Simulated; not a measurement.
# GaN: symmetry broken, then relaxed

The task, for GaN: break the symmetry and see whether a relaxation comes back.

The COD entry's cell or inner coordinates are ideal or old and differ from later refinements, so a difference from it is no clean test against experiment.

Computed with an electronic-structure code (DFT PBE, scalar-relativistic, plane waves, PAW, unless a step's input says otherwise).

## Step 1: Starting point

Symmetry: P6_3mc, No. 186, hexagonal system. Conventional cell: a = 3.218 Å, b = 3.218 Å, c = 5.243 Å, α = 90.00°, β = 90.00°, γ = 120.00°. Ga (site symmetry 3m) has 4 N at 1.97 to 1.98 Å as nearest neighbours. N (site symmetry 3m) has 4 Ga at 1.97 to 1.98 Å as nearest neighbours.

Structure file:

```
Ga N
1.0
     3.21843    0.00000    0.00000
    -1.60921    2.78724    0.00000
     0.00000    0.00000    5.24303
Ga N
2 2
Direct
  0.33333 0.66667 0.99913
  0.66667 0.33333 0.49913
  0.33333 0.66667 0.37587
  0.66667 0.33333 0.87587
```

It is the result of an earlier relaxation at this level (volume 11.76 Å³/atom; gap on the mesh: 1.71 eV).

## Step 2: The undisturbed cell

input.yaml reads:

```yaml
crystal:
  lattice:
    - [3.2184289034, 0.0, 0.0]
    - [-1.6092144517, 2.7872411906, 0.0]
    - [0.0, 0.0, 5.2430303759]
  atoms:
    - { symbol: Ga, position: [0.3333333333, 0.6666666667, 0.9991316853] }
    - { symbol: Ga, position: [0.6666666667, 0.3333333333, 0.4991316853] }
    - { symbol: "N", position: [0.3333333333, 0.6666666667, 0.3758683147] }
    - { symbol: "N", position: [0.6666666667, 0.3333333333, 0.8758683147] }
basis:
  ecutwfc: 420
kpoints:
  mp_grid: { grid: [12, 12, 4] }
hamiltonian:
  xc: pbe
scf:
  occupations: { method: gaussian, width: 0.05 }
output:
  forces: true
  stress: true
  eigenvalues: true
```

Launch:

```bash
> dft run input.yaml --threads 2 --pin off --max-ram 5120MiB --backend cpu --events-out ev --progress --plain --runs-dir out
```

What it wrote, shortened:

```text
Warning: RAYON_NUM_THREADS=2 ignored (pool sized by the plan → 2); use --threads N
[...]
Pseudopotentials: kind: paw
Pseudopotential: Ga, paw, valence charge 13, recommended cutoff 420 eV (normal), Ga.paw
Pseudopotential: N, paw, valence charge 5, recommended cutoff 420 eV (normal), N.paw
Functional definition: PBE
[...]
Crystal: 4 atoms, lattice volume = 47.033 Å³
Basis set: ecut = 420 eV, 941 PW (Γ), exchange–correlation on 48×48×72 points (8 copies of the dense FFT grid, shifted against one another)
Bands: 22, of which v1, the nominal top of the filled ones, is band 18 counted from 1 (17 counted from 0)
Symmetry: 12 space group operations
Space group: P63mc (ITA 186), of the structure as read, at distance tolerance 3.6e-5 Å
[...]
SCF converged after 6 iterations
Free energy (F): -8335.837373 eV
[...]
E sigma→0 (E₀):  -8335.837373 eV
Fermi energy:    10.116429 eV
[...]
--- Forces (eV/Å), atoms counted from 1 ---
  atom   1  Ga    -0.00000000    -0.00000000     0.00051084
  atom   2  Ga     0.00000000     0.00000000     0.00051084
  atom   3  N      0.00000000    -0.00000000    -0.00052568
  atom   4  N      0.00000000     0.00000000    -0.00052568
[...]
--- Stress (GPa, compression-positive) ---
       -0.002112       0.000000       0.000000
        0.000000      -0.002112       0.000000
        0.000000       0.000000      -0.006456
  P = ⅓ Tr σ = -0.0036 GPa (-0.036 kbar)
--- Band table (eV; the first three rows and the last of 57) ---
[... band rows left out ...]
[...]
```

It took 2.6 s on 2 threads of Arm Neoverse V2, shared host; peak memory 0.35 GiB.

Reference values: F = -8335.8374 eV; pressure 0.00 GPa; largest force 0.001 eV/Å; gap on the mesh 1.71 eV.

## Step 3: The disturbance

Cell sheared at random, sigma 0.1, atoms nudged by 0.01 Å. Displacements in the unstrained cell, with the mean shift removed:

```csv
atom,ux (Å),uy (Å),uz (Å)
Ga1,0.003,0.009,-0.006
Ga2,0.003,-0.002,0.012
N3,-0.010,-0.007,-0.010
N4,0.003,0.000,0.003
```

Strain (xx, yy, zz, yz, xz, xy; engineering shear): (0.1226, -0.1288, 0.0062, -0.0884, 0.3551, -0.0056).

## Step 4: Single point of the disturbed structure

input.yaml reads:

```yaml
crystal:
  lattice:
    - [3.6128785437, -0.0090035263, 0.5714876479]
    - [-1.8142365544, 2.4328525354, -0.4088764502]
    - [0.930990613, -0.2316226172, 5.2755486652]
  atoms:
    - { symbol: Ga, position: [0.3360499213, 0.6700408053, 0.9979867787] }
    - { symbol: Ga, position: [0.6673233864, 0.3327015243, 0.5014877983] }
    - { symbol: "N", position: [0.3290594565, 0.6640896011, 0.3740144261] }
    - { symbol: "N", position: [0.6675672358, 0.3331680693, 0.8765109969] }
basis:
  ecutwfc: 420
kpoints:
  mp_grid: { grid: [12, 12, 4] }
hamiltonian:
  xc: pbe
scf:
  occupations: { method: gaussian, width: 0.05 }
output:
  forces: true
  stress: true
  eigenvalues: true
  write_density: true
  write_potential: true
  elf: true
  volumetric_format: npy
```

Launch:

```bash
> dft run input.yaml --threads 2 --pin off --max-ram 5120MiB --backend cpu --events-out ev --progress --plain --runs-dir out
```

What it wrote, shortened:

```text
Warning: RAYON_NUM_THREADS=2 ignored (pool sized by the plan → 2); use --threads N
[...]
[... 4 set-up lines as earlier in the session ...]
[...]
Crystal: 4 atoms, lattice volume = 44.891 Å³
[...]
  atom   1  Ga    -0.67569758    -1.26627483     1.26283009
  atom   2  Ga     0.62299837     3.46654338     1.67798271
  atom   3  N     -0.81905674    -3.48283263    -1.88995455
  atom   4  N      0.87181401     1.28257257    -1.05083880
[...]
--- Stress (GPa, compression-positive) ---
       -9.115075       3.162672     -27.237316
        3.162672      54.470097       7.952892
      -27.237315       7.952894      16.329236
  P = ⅓ Tr σ = 20.5614 GPa (205.614 kbar)
--- Band table (eV; the first three rows and the last of 292) ---
[... band rows left out ...]
[...]
```

It took 15 s on 2 threads of Arm Neoverse V2, shared host; peak memory 0.55 GiB.

Density in a lattice plane of the grid's cell (edges 3.66 and 5.36 Å, at 0.333 of the third edge), which holds Ga and N.

Ten even steps from '0' (0.07 e/Å³) to '9' (40.31 e/Å³):
```
0000000000000000
0000000000000000
0000000000000000
0000000000000000
0000000000000000
0000000000000000
0000000000000000
0000000000100000
0000000002541000
0000000002894100
0000000000353100
0000000000000000
0000000000000000
0000000000000000
0000000000000000
0000000000000000
0000000000000000
0000000000000000
0000000000000000
0000000000000000
```
Columns run along the first of these edges and rows up along the second, over one cell in 16 and 20 even steps from the bottom left corner. Atoms in the plane (fractional): Ga at (0.67, 0.50), N at (0.67, 0.88).

ELF in the same plane.

Values, 12 rows by 8 columns:
```
0.26 0.19 0.21 0.47 0.77 0.32 0.62 0.73
0.44 0.17 0.19 0.39 0.71 0.43 0.53 0.79
0.40 0.11 0.13 0.25 0.51 0.77 0.84 0.77
0.13 0.05 0.09 0.18 0.21 0.25 0.37 0.39
0.12 0.13 0.15 0.19 0.15 0.05 0.13 0.17
0.37 0.53 0.39 0.20 0.14 0.09 0.03 0.19
0.52 0.77 0.70 0.35 0.20 0.11 0.07 0.20
0.49 0.76 0.77 0.51 0.20 0.22 0.24 0.21
0.31 0.56 0.61 0.37 0.12 0.10 0.14 0.16
0.19 0.26 0.24 0.11 0.06 0.07 0.08 0.11
0.17 0.21 0.19 0.22 0.38 0.44 0.32 0.19
0.18 0.22 0.22 0.46 0.79 0.78 0.74 0.44
```
Columns run along the first of these edges and rows up along the second, over one cell in 8 and 12 even steps from the bottom left corner. Atoms in the plane (fractional): Ga at (0.67, 0.50), N at (0.67, 0.88).

Both are smooth fields of the valence electrons: close to the nuclei they are not physical.

The highest ELF values outside the cores: 0.86 on the N–Ga line, 0.7 Å from N; 0.85 in the shell around N, 0.7 Å from N; 0.84 beside N, off the lines to its neighbours, 0.6 Å from N.

(Continued in part 2 of 3.)
